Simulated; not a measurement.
**HfTe3: Re on a Hf site**

Aim: put Re on a Hf site into a supercell of HfTe3 (P2_1/m host), relax it, and see where its spin, its levels and any extra charge sit.

Computed with an electronic-structure code (DFT PBE, scalar-relativistic, plane waves, PAW, unless a step's input says otherwise).

**1. The structure to begin with**

The structure is monoclinic, space group P2_1/m (No. 11). The conventional cell has a = 5.947 Å, b = 3.985 Å, c = 10.419 Å, α = 90.00°, β = 97.83°, γ = 90.00°. Hf (site symmetry m) is surrounded by 8 Te at 2.93 to 3.19 Å. Around Te (site symmetry m) lie 2 Te at 2.77 to 3.18 Å and 2 Hf at 2.95 Å. Te (site symmetry m) has 4 Hf at 2.93 to 3.19 Å in its first shell of neighbours. Te (site symmetry m) is surrounded by 2 Te at 2.77 to 3.18 Å and 2 Hf at 2.97 Å.

As a file:

```xyz
64
Lattice="-4.5276 3.9845 -10.3216 -7.3659 3.9845 10.3216 11.8935 7.9690 0.0000" Properties=species:S:1:pos:R:3 pbc="T T T"
Hf  -10.4109    6.9729    1.6414
Hf   -4.4642    2.9884    1.6414
Hf    1.4826    2.9884    1.6414
Hf   -4.4642    6.9729    1.6414
Hf    1.4826    6.9729    1.6414
Hf   -4.4642   10.9574    1.6414
Hf    1.4826   10.9574    1.6414
Hf    7.4293    6.9729    1.6414
Hf   -7.4293    8.9651   -1.6414
Hf   -1.4826    4.9806   -1.6414
Hf    4.4642    4.9806   -1.6414
Hf   -1.4826    8.9651   -1.6414
Hf    4.4642    8.9651   -1.6414
Hf   -1.4826   12.9496   -1.6414
Hf    4.4642   12.9496   -1.6414
Hf   10.4109    8.9651   -1.6414
Te   -8.8308    6.9729   -3.3032
Te   -2.8841    2.9884   -3.3032
Te   -4.3032    6.9729    7.0184
Te   -2.8841    6.9729   -3.3032
Te    3.0627    6.9729   -3.3032
Te   -2.8841   10.9574   -3.3032
Te    3.0627   10.9574   -3.3032
Te    1.6436   10.9574    7.0184
Te   -1.6436    4.9806   -7.0184
Te   -3.0627    4.9806    3.3032
Te    2.8841    4.9806    3.3032
Te   -3.0627    8.9651    3.3032
Te    2.8841    8.9651    3.3032
Te    4.3032    8.9651   -7.0184
Te    2.8841   12.9497    3.3032
Te    8.8308    8.9651    3.3032
Te   -7.4287    6.9729    0.5112
Te   -1.4819    2.9884    0.5112
Te   -0.0628    6.9729   -9.8104
Te   -1.4819    6.9729    0.5112
Te    4.4648    6.9729    0.5112
Te   -1.4819   10.9574    0.5112
Te    4.4648   10.9574    0.5112
Te    5.8840   10.9574   -9.8104
Te   -5.8840    4.9806    9.8104
Te   -4.4648    4.9806   -0.5112
Te    1.4819    4.9806   -0.5112
Te   -4.4648    8.9651   -0.5112
Te    1.4819    8.9651   -0.5112
Te    0.0628    8.9651    9.8104
Te    1.4819   12.9497   -0.5112
Te    7.4287    8.9651   -0.5112
Te   -6.0638    6.9729   -3.3718
Te   -0.1171    2.9884   -3.3718
Te   -1.5362    6.9729    6.9498
Te   -0.1171    6.9729   -3.3718
Te    5.8297    6.9729   -3.3718
Te   -0.1171   10.9574   -3.3718
Te    5.8297   10.9574   -3.3718
Te    4.4106   10.9574    6.9498
Te   -4.4106    4.9806   -6.9498
Te   -5.8297    4.9806    3.3718
Te    0.1171    4.9806    3.3718
Te   -5.8297    8.9651    3.3718
Te    0.1171    8.9651    3.3718
Te    1.5362    8.9651   -6.9498
Te    0.1171   12.9497    3.3718
Te    6.0638    8.9651    3.3718
```

The runs take a perfect supercell of 64 atoms; the defect goes to fractional position (0.786, 0.945, 0.009).

**2. The perfect supercell**

The input, input.yaml:

```yaml
crystal:
  lattice:
    - [-4.527647, 3.984508, -10.321598]
    - [-7.365859, 3.984508, 10.321598]
    - [11.893506, 7.969015, 1.0e-06]
  atoms:
    - { symbol: Hf, position: [0.786174, 0.945199, 0.009314] }
    - { symbol: Hf, position: [0.286174, 0.445199, 0.009314] }
    - { symbol: Hf, position: [0.036174, 0.195199, 0.259314] }
    - { symbol: Hf, position: [0.536174, 0.695199, 0.259314] }
    - { symbol: Hf, position: [0.286174, 0.445199, 0.509314] }
    - { symbol: Hf, position: [0.786174, 0.945199, 0.509314] }
    - { symbol: Hf, position: [0.536174, 0.695199, 0.759314] }
    - { symbol: Hf, position: [0.036174, 0.195199, 0.759314] }
    - { symbol: Hf, position: [0.963826, 0.804801, 0.240686] }
    - { symbol: Hf, position: [0.463826, 0.304801, 0.240686] }
    - { symbol: Hf, position: [0.213826, 0.054801, 0.490686] }
    - { symbol: Hf, position: [0.713826, 0.554801, 0.490686] }
    - { symbol: Hf, position: [0.463826, 0.304801, 0.740686] }
    - { symbol: Hf, position: [0.963826, 0.804801, 0.740686] }
    - { symbol: Hf, position: [0.713826, 0.554801, 0.990686] }
    - { symbol: Hf, position: [0.213826, 0.054801, 0.990686] }
    - { symbol: Te, position: [0.987851, 0.667825, 0.047162] }
    - { symbol: Te, position: [0.487851, 0.167825, 0.047162] }
    - { symbol: Te, position: [0.237851, 0.917825, 0.297162] }
    - { symbol: Te, position: [0.737851, 0.417825, 0.297162] }
    - { symbol: Te, position: [0.487851, 0.167825, 0.547162] }
    - { symbol: Te, position: [0.987851, 0.667825, 0.547162] }
    - { symbol: Te, position: [0.737851, 0.417825, 0.797162] }
    - { symbol: Te, position: [0.237851, 0.917825, 0.797162] }
    - { symbol: Te, position: [0.762149, 0.082175, 0.202838] }
    - { symbol: Te, position: [0.262149, 0.582175, 0.202838] }
    - { symbol: Te, position: [0.012149, 0.332175, 0.452838] }
    - { symbol: Te, position: [0.512149, 0.832175, 0.452838] }
    - { symbol: Te, position: [0.262149, 0.582175, 0.702838] }
    - { symbol: Te, position: [0.762149, 0.082175, 0.702838] }
    - { symbol: Te, position: [0.512149, 0.832175, 0.952838] }
    - { symbol: Te, position: [0.012149, 0.332175, 0.952838] }
    - { symbol: Te, position: [0.722079, 0.771609, 0.128156] }
    - { symbol: Te, position: [0.222079, 0.271609, 0.128156] }
    - { symbol: Te, position: [0.972079, 0.021609, 0.378156] }
    - { symbol: Te, position: [0.472079, 0.521609, 0.378156] }
    - { symbol: Te, position: [0.222079, 0.271609, 0.628156] }
    - { symbol: Te, position: [0.722079, 0.771609, 0.628156] }
    - { symbol: Te, position: [0.472079, 0.521609, 0.878156] }
    - { symbol: Te, position: [0.972079, 0.021609, 0.878156] }
    - { symbol: Te, position: [0.027921, 0.978391, 0.121844] }
    - { symbol: Te, position: [0.527921, 0.478391, 0.121844] }
    - { symbol: Te, position: [0.277921, 0.228391, 0.371844] }
    - { symbol: Te, position: [0.777921, 0.728391, 0.371844] }
    - { symbol: Te, position: [0.527921, 0.478391, 0.621844] }
    - { symbol: Te, position: [0.027921, 0.978391, 0.621844] }
    - { symbol: Te, position: [0.777921, 0.728391, 0.871844] }
    - { symbol: Te, position: [0.277921, 0.228391, 0.871844] }
    - { symbol: Te, position: [0.875246, 0.548576, 0.163089] }
    - { symbol: Te, position: [0.375246, 0.048576, 0.163089] }
    - { symbol: Te, position: [0.125246, 0.798576, 0.413089] }
    - { symbol: Te, position: [0.625246, 0.298576, 0.413089] }
    - { symbol: Te, position: [0.375246, 0.048576, 0.663089] }
    - { symbol: Te, position: [0.875246, 0.548576, 0.663089] }
    - { symbol: Te, position: [0.625246, 0.298576, 0.913089] }
    - { symbol: Te, position: [0.125246, 0.798576, 0.913089] }
    - { symbol: Te, position: [0.874754, 0.201424, 0.086911] }
    - { symbol: Te, position: [0.374754, 0.701424, 0.086911] }
    - { symbol: Te, position: [0.124754, 0.451424, 0.336911] }
    - { symbol: Te, position: [0.624754, 0.951424, 0.336911] }
    - { symbol: Te, position: [0.374754, 0.701424, 0.586911] }
    - { symbol: Te, position: [0.874754, 0.201424, 0.586911] }
    - { symbol: Te, position: [0.624754, 0.951424, 0.836911] }
    - { symbol: Te, position: [0.124754, 0.451424, 0.836911] }
basis:
  ecutwfc: 420
  fft_grid_basis: typed
kpoints:
  mp_grid: { grid: [1, 1, 1] }
hamiltonian:
  xc: pbe
  pseudopotentials: { kind: paw }
scf:
  occupations: { method: gaussian, width: 0.05 }
output:
  forces: true
  stress: false
  eigenvalues: true
  bader: false
  write_density: true
  volumetric_format: npy
```

On the command line:

```bash
> dft run input.yaml --threads 8 --pin off --max-ram 16384MiB --backend cpu --events-out ev --progress --plain --runs-dir out
```

Output, shortened:

```text
Warning: RAYON_NUM_THREADS=8 ignored (pool sized by the plan → 8); use --threads N
[...]
Pseudopotentials: kind: paw
Pseudopotential: Hf, paw, valence charge 26, recommended cutoff 420 eV (normal), Hf.paw
Pseudopotential: Te, paw, valence charge 16, recommended cutoff 420 eV (normal), Te.paw
Functional definition: PBE
[...]
Crystal: 64 atoms, lattice volume = 1956.553 Å³
Basis set: ecut = 420 eV, 38223 PW (Γ), exchange–correlation on 160×180×192 points (8 copies of the dense FFT grid, shifted against one another)
Bands: 711, of which v1, the nominal top of the filled ones, is band 592 counted from 1 (591 counted from 0)
Symmetry: 16 space group operations
[...]
SCF converged after 12 iterations
Free energy (F): -586618.201291 eV
[...]
E sigma→0 (E₀):  -586618.141716 eV
Entropy (-TS):   -0.119150 eV (-1.862 meV/atom)
Fermi energy:    10.712827 eV
[...]
--- Forces (eV/Å), atoms counted from 1 ---
  atom   1  Hf    -0.02360305     0.00582010     0.53992243
  atom   2  Hf    -0.02360305     0.00582010     0.53992243
  atom   3  Hf    -0.02360305     0.00582010     0.53992243
  atom   4  Hf    -0.02360305     0.00582010     0.53992243
  atom   5  Hf    -0.02360305     0.00582010     0.53992243
  atom   6  Hf    -0.02360305     0.00582010     0.53992243
  atom   7  Hf    -0.02360305     0.00582010     0.53992243
  atom   8  Hf    -0.02360305     0.00582010     0.53992243
[...]
--- Band table (eV) ---
[...]
```

Wall time 35 s (8 threads of Arm Neoverse V2, shared host); peak memory 3.5 GiB.

**3. Relaxing the defect cell**

Atoms within 3.2 Å of the site are nudged at random by about 0.03 Å, and the nearest get small starting moments, so that symmetry and spin can break.

Changes to input.yaml since step 2:

```diff
@@ -6,3 +6,3 @@
   atoms:
-    - { symbol: Hf, position: [0.786174, 0.945199, 0.009314] }
+    - { symbol: Re, position: [0.7886318742, 0.9455528264, 0.0109551299], spin: 0.5 }
     - { symbol: Hf, position: [0.286174, 0.445199, 0.009314] }
@@ -30,3 +30,3 @@
     - { symbol: Te, position: [0.237851, 0.917825, 0.797162] }
-    - { symbol: Te, position: [0.762149, 0.082175, 0.202838] }
+    - { symbol: Te, position: [0.7594924429, 0.082696865, 0.2050516474], spin: 0.5 }
     - { symbol: Te, position: [0.262149, 0.582175, 0.202838] }
@@ -36,5 +36,5 @@
     - { symbol: Te, position: [0.762149, 0.082175, 0.702838] }
-    - { symbol: Te, position: [0.512149, 0.832175, 0.952838] }
+    - { symbol: Te, position: [0.5089286724, 0.8296151016, 0.9466423127], spin: 0.5 }
     - { symbol: Te, position: [0.012149, 0.332175, 0.952838] }
-    - { symbol: Te, position: [0.722079, 0.771609, 0.128156] }
+    - { symbol: Te, position: [0.725172212, 0.7755638096, 0.1278259095] }
     - { symbol: Te, position: [0.222079, 0.271609, 0.128156] }
@@ -45,4 +45,4 @@
     - { symbol: Te, position: [0.472079, 0.521609, 0.878156] }
-    - { symbol: Te, position: [0.972079, 0.021609, 0.878156] }
-    - { symbol: Te, position: [0.027921, 0.978391, 0.121844] }
+    - { symbol: Te, position: [0.9737752895, 0.0226816115, 0.8860406022] }
+    - { symbol: Te, position: [0.0286878772, 0.979666058, 0.1213976021], spin: 0.5 }
     - { symbol: Te, position: [0.527921, 0.478391, 0.121844] }
@@ -52,3 +52,3 @@
     - { symbol: Te, position: [0.027921, 0.978391, 0.621844] }
-    - { symbol: Te, position: [0.777921, 0.728391, 0.871844] }
+    - { symbol: Te, position: [0.7762745866, 0.7273535154, 0.8706446501], spin: 0.5 }
     - { symbol: Te, position: [0.277921, 0.228391, 0.871844] }
@@ -62,3 +62,3 @@
     - { symbol: Te, position: [0.125246, 0.798576, 0.913089] }
-    - { symbol: Te, position: [0.874754, 0.201424, 0.086911] }
+    - { symbol: Te, position: [0.873143321, 0.1987421438, 0.0847661463], spin: 0.5 }
     - { symbol: Te, position: [0.374754, 0.701424, 0.086911] }
@@ -68,4 +68,6 @@
     - { symbol: Te, position: [0.874754, 0.201424, 0.586911] }
-    - { symbol: Te, position: [0.624754, 0.951424, 0.836911] }
+    - { symbol: Te, position: [0.6303903388, 0.955446143, 0.8388699341], spin: 0.5 }
     - { symbol: Te, position: [0.124754, 0.451424, 0.836911] }
+magnetization:
+  spin_polarized: true
 basis:
@@ -83,5 +85,10 @@
   stress: false
-  eigenvalues: true
+  eigenvalues: false
   bader: false
-  write_density: true
+  write_density: false
   volumetric_format: npy
+  populations: true
+relax:
+  adjacent_minimum: "off"
+  max_steps: 30
+  f_tol: 0.05
```

On the command line:

```bash
> dft run input.yaml --threads 8 --pin off --max-ram 16384MiB --backend cpu --events-out ev --progress --plain --runs-dir out
```

Output:

```text
settings of this run that can trade accuracy for cost: output.eigenvalues: false. Do not mix this run's numbers with those of runs without the same settings; the input reference describes each key
Warning: RAYON_NUM_THREADS=8 ignored (pool sized by the plan → 8); use --threads N
Engine: dft, aarch64-unknown-linux-gnu
[... 1 set-up line as earlier in the session ...]
Pseudopotential: Re, paw, valence charge 15, recommended cutoff 420 eV (normal), Re.paw
[... 3 set-up lines as earlier in the session ...]
  parameter kappa = 0.804
  parameter beta = 0.06672455060314922
  exchange = pbe_x(kappa = kappa, mu = beta*pi^2/3)
  correlation = pbe_c(beta = beta)
Crystal: 64 atoms, lattice volume = 1956.553 Å³
Basis set: ecut = 420 eV, 38223 PW (Γ), exchange–correlation on 160×180×192 points (8 copies of the dense FFT grid, shifted against one another)
Bands: 706, of which v1, the nominal top of the filled ones, is band 587 counted from 1 (586 counted from 0)
Symmetry: 1 space group operations
Space group: P1 (ITA 1), of the structure as read, at distance tolerance 1.3e-4 Å
Magnetic group: BNS 1.1 (UNI 1), of the structure as read, at distance tolerance 1.3e-4 Å
k-points: 1
Non-local potential: Re, projectors of the file, l = 0: 3, l = 1: 2, l = 2: 2, l = 3: 1
Non-local potential: Hf, projectors of the file, l = 0: 3, l = 1: 2, l = 2: 2, l = 3: 3
Non-local potential: Te, projectors of the file, l = 0: 2, l = 1: 2, l = 2: 2, l = 3: 2
PAW form: soft (Blöchl's): semilocal exchange-correlation on the pseudo side does not see the compensation charge
PAW one-centre angular grid: Re, 590 points (default); XC on 64 Gauss nodes
PAW one-centre angular grid: Hf, 590 points (default); XC on 64 Gauss nodes
PAW one-centre angular grid: Te, 590 points (default); XC on 64 Gauss nodes
Initial density: superposition of atomic densities (chi_scale 0.1, normalization cell, long waves kept (reshape's long-wave potential 0.50 eV rms))
Starting moments: Σ|m| = 3.5 μB on 7 of 64 sites
Initial wavefunctions: pseudopotential atomic-orbital guess
Functional: x = pbe(κ = 0.804, μ = 0.2195149727645171), c = pbe(β = 0.06672455060314922)
SCF iter   1: F=—  HF=-581826.440822 eV  |F-HF|=—  |Δ(HF+E_count)|=         —  Δρ=3.61e-2 (↑3.61e-2 ↓3.54e-2)  dr2=6.43e2  dr2_m=9.40e-2  M=0.616 μB ∫|m|=1.587 μB  β_m=0.30  ethr=3.10e-3  ⟨swp⟩=6.0  Hψ=4946  notcnv=0
Mixer restart at iter 1: flushing history
preconditioner: auto → Resta (q_TF=auto, 2.505 Å⁻¹)  ε∞=4.0  [insulator: Δε(μ)=0.052 eV  Ē_g=11.466 eV  σ=0.050 eV  W_gap=0.54  n_scr=522 (ndim 8)  ℏωp=20.0 eV  f_vac=0.054  D(μ)=21.97/eV (n_scr^D=94)  ε∞_Penn≈4.0]
spin=Collinear: Resta preconditioning applied to the charge; magnetization (m = ρ↑ − ρ↓) channel mixes plain (no charge-response kernel on spin).
SCF iter   2: F=—  HF=-581762.785265 eV  |F-HF|=—  |Δ(HF+E_count)|=    6.37e1  Δρ=1.09e-2 (↑1.09e-2 ↓1.07e-2)  dr2=1.34e1  dr2_m=5.53e-2  M=1.347 μB ∫|m|=1.984 μB  β_m=0.31  ethr=3.10e-3  ⟨swp⟩=3.0  Hψ=2229  notcnv=0  defer=222
preconditioner: auto → Kerker (q_TF=auto, 2.505 Å⁻¹)  [metal: Δε(μ)=0.024 eV  Ē_g=10.696 eV  σ=0.050 eV  W_gap=0.26  n_scr=522 (ndim 8)  ℏωp=20.0 eV  f_vac=0.051  D(μ)=49.25/eV (n_scr^D=320)]
spin=Collinear: Kerker preconditioning applied to the charge; magnetization (m = ρ↑ − ρ↓) channel mixes plain (no charge-response kernel on spin).
SCF iter   3: F=—  HF=-581761.248498 eV  |F-HF|=—  |Δ(HF+E_count)|=    1.54e0  Δρ=8.26e-3 (↑8.26e-3 ↓8.17e-3)  dr2=7.61e0  dr2_m=3.00e-2  M=1.721 μB ∫|m|=2.241 μB  β_m=0.51  ethr=1.14e-3  ⟨swp⟩=4.0  Hψ=2212  notcnv=0  defer=216
SCF iter   4: F=—  HF=-581760.931866 eV  |F-HF|=—  |Δ(HF+E_count)|=   3.17e-1  Δρ=3.75e-3 (↑3.61e-3 ↓3.75e-3)  dr2=2.20e0  dr2_m=4.95e-3  M=2.034 μB ∫|m|=2.512 μB  β_m=0.56  ethr=6.49e-4  ⟨swp⟩=3.0  Hψ=2591  notcnv=0  defer=216
[... 154 lines left out ...]
    - { symbol: Te, position: [0.02333212877926938, 0.9759760105482824, 0.11905408538885302] }
    - { symbol: Te, position: [0.5294567358714375, 0.48185353453879165, 0.12054587099369635] }
    - { symbol: Te, position: [0.27696477686107007, 0.23113090888629254, 0.371168754879337] }
    - { symbol: Te, position: [0.7774505528649689, 0.7298881229960299, 0.36825667384422844] }
    - { symbol: Te, position: [0.5258498129352209, 0.4796851478053515, 0.6199689930517711] }
    - { symbol: Te, position: [0.026062120401544764, 0.9787776561466972, 0.6230601600993241] }
    - { symbol: Te, position: [0.7792480954933194, 0.7318565345642692, 0.874614378824044] }
    - { symbol: Te, position: [0.27430404450971063, 0.22734999294226282, 0.8716682978305577] }
    - { symbol: Te, position: [0.8713510250789849, 0.548141760111883, 0.16492213713775786] }
    - { symbol: Te, position: [0.3702513828463154, 0.04674053914701287, 0.16606707030974377] }
    - { symbol: Te, position: [0.1212076619039491, 0.797300000293537, 0.41604585153233914] }
    - { symbol: Te, position: [0.6220243171083152, 0.29649797584277726, 0.41446685755456786] }
    - { symbol: Te, position: [0.37105735399734485, 0.04683992475322976, 0.664879377050713] }
    - { symbol: Te, position: [0.8710832888230671, 0.5465331543547074, 0.665674188131712] }
    - { symbol: Te, position: [0.6198286179053389, 0.2965062889033128, 0.9148166237819777] }
    - { symbol: Te, position: [0.12433750147381917, 0.7950793021618279, 0.915053704724724] }
    - { symbol: Te, position: [0.8736303619457872, 0.18647349773626543, 0.07630164641437934] }
    - { symbol: Te, position: [0.38011494990070427, 0.7048641745284762, 0.0863842852534912] }
    - { symbol: Te, position: [0.12374139891099642, 0.4522001385194631, 0.33218457925358147] }
    - { symbol: Te, position: [0.628403720666701, 0.9529084909427288, 0.33399121614862337] }
    - { symbol: Te, position: [0.3795103672977892, 0.7081554374987474, 0.5877034162357806] }
    - { symbol: Te, position: [0.8738864099785675, 0.2035312675248498, 0.5840487626686774] }
    - { symbol: Te, position: [0.6414202689630579, 0.9559903002876609, 0.8457142375379292] }
    - { symbol: Te, position: [0.1275836554449542, 0.45761179696901216, 0.8376902126657093] }
--- Löwdin populations: 64 sites ---
  site symbol       q [e]    m [muB]
     0     Re     14.7405     0.6173
     1     Hf     25.6651    -0.0012
     2     Hf     25.6583     0.0023
     3     Hf     25.6479    -0.0047
     4     Hf     25.6340    -0.0050
     5     Hf     25.6631    -0.0022
     6     Hf     25.6585     0.0023
     7     Hf     25.6417    -0.0063
     8     Hf     25.6757     0.0092
     9     Hf     25.6556     0.0120
    10     Hf     25.6608     0.0002
    11     Hf     25.6545     0.0049
    12     Hf     25.6596     0.0021
    13     Hf     25.6695     0.0039
    14     Hf     25.6751     0.0077
    15     Hf     25.6708     0.0067
    16     Te     16.0250    -0.0009
    17     Te     16.0343    -0.0001
    18     Te     16.0261     0.0022
    19     Te     16.0288     0.0049
    20     Te     16.0129     0.0062
    21     Te     16.0264     0.0014
    22     Te     16.0240     0.0009
    23     Te     16.0207    -0.0053
    24     Te     15.9530     0.0478
    25     Te     16.0165     0.0033
    26     Te     16.0267     0.0233
    27     Te     16.0174     0.0028
    28     Te     16.0308     0.0186
    29     Te     16.0379     0.0078
    30     Te     15.9476     0.0525
    31     Te     16.0394     0.0036
    32     Te     16.0269     0.0074
    33     Te     16.0809     0.0060
    34     Te     16.0789     0.0211
    35     Te     16.0781     0.0008
    36     Te     16.0730     0.0169
    37     Te     16.0809     0.0071
    38     Te     16.0775     0.0246
    39     Te     16.0317    -0.0070
    40     Te     15.9933     0.0098
    41     Te     16.0882    -0.0026
    42     Te     16.0848     0.0092
    43     Te     16.0884    -0.0031
    44     Te     16.0852     0.0072
    45     Te     16.0880    -0.0038
    46     Te     15.9946     0.0103
    47     Te     16.0861    -0.0025
    48     Te     16.0335     0.0060
    49     Te     16.0411     0.0017
    50     Te     16.0400     0.0019
    51     Te     16.0390    -0.0029
    52     Te     16.0365    -0.0050
    53     Te     16.0419    -0.0014
    54     Te     16.0408     0.0053
    55     Te     16.0524    -0.0013
    56     Te     15.9505     0.0018
    57     Te     16.0441     0.0096
    58     Te     16.0518     0.0020
    59     Te     16.0461     0.0082
    60     Te     16.0519     0.0019
    61     Te     16.0361     0.0147
    62     Te     15.9550     0.0002
    63     Te     16.0357     0.0105
  spilling = 0.003043 (of n_electrons = 1173.000000)
settings of this run that can trade accuracy for cost: output.eigenvalues: false. Do not mix this run's numbers with those of runs without the same settings; the input reference describes each key
```

It took 6.9 min on 8 threads of Arm Neoverse V2, shared host; peak memory 6.1 GiB.

```tsv
step	energy from step 1 (eV)	largest force component (eV/Å)
1	0.000	0.790
2	-1.536	0.382
3	-1.695	0.233
4	-1.783	0.081
5	-1.692	0.202
6	-1.795	0.043
```

(Continued in part 2 of 3.)
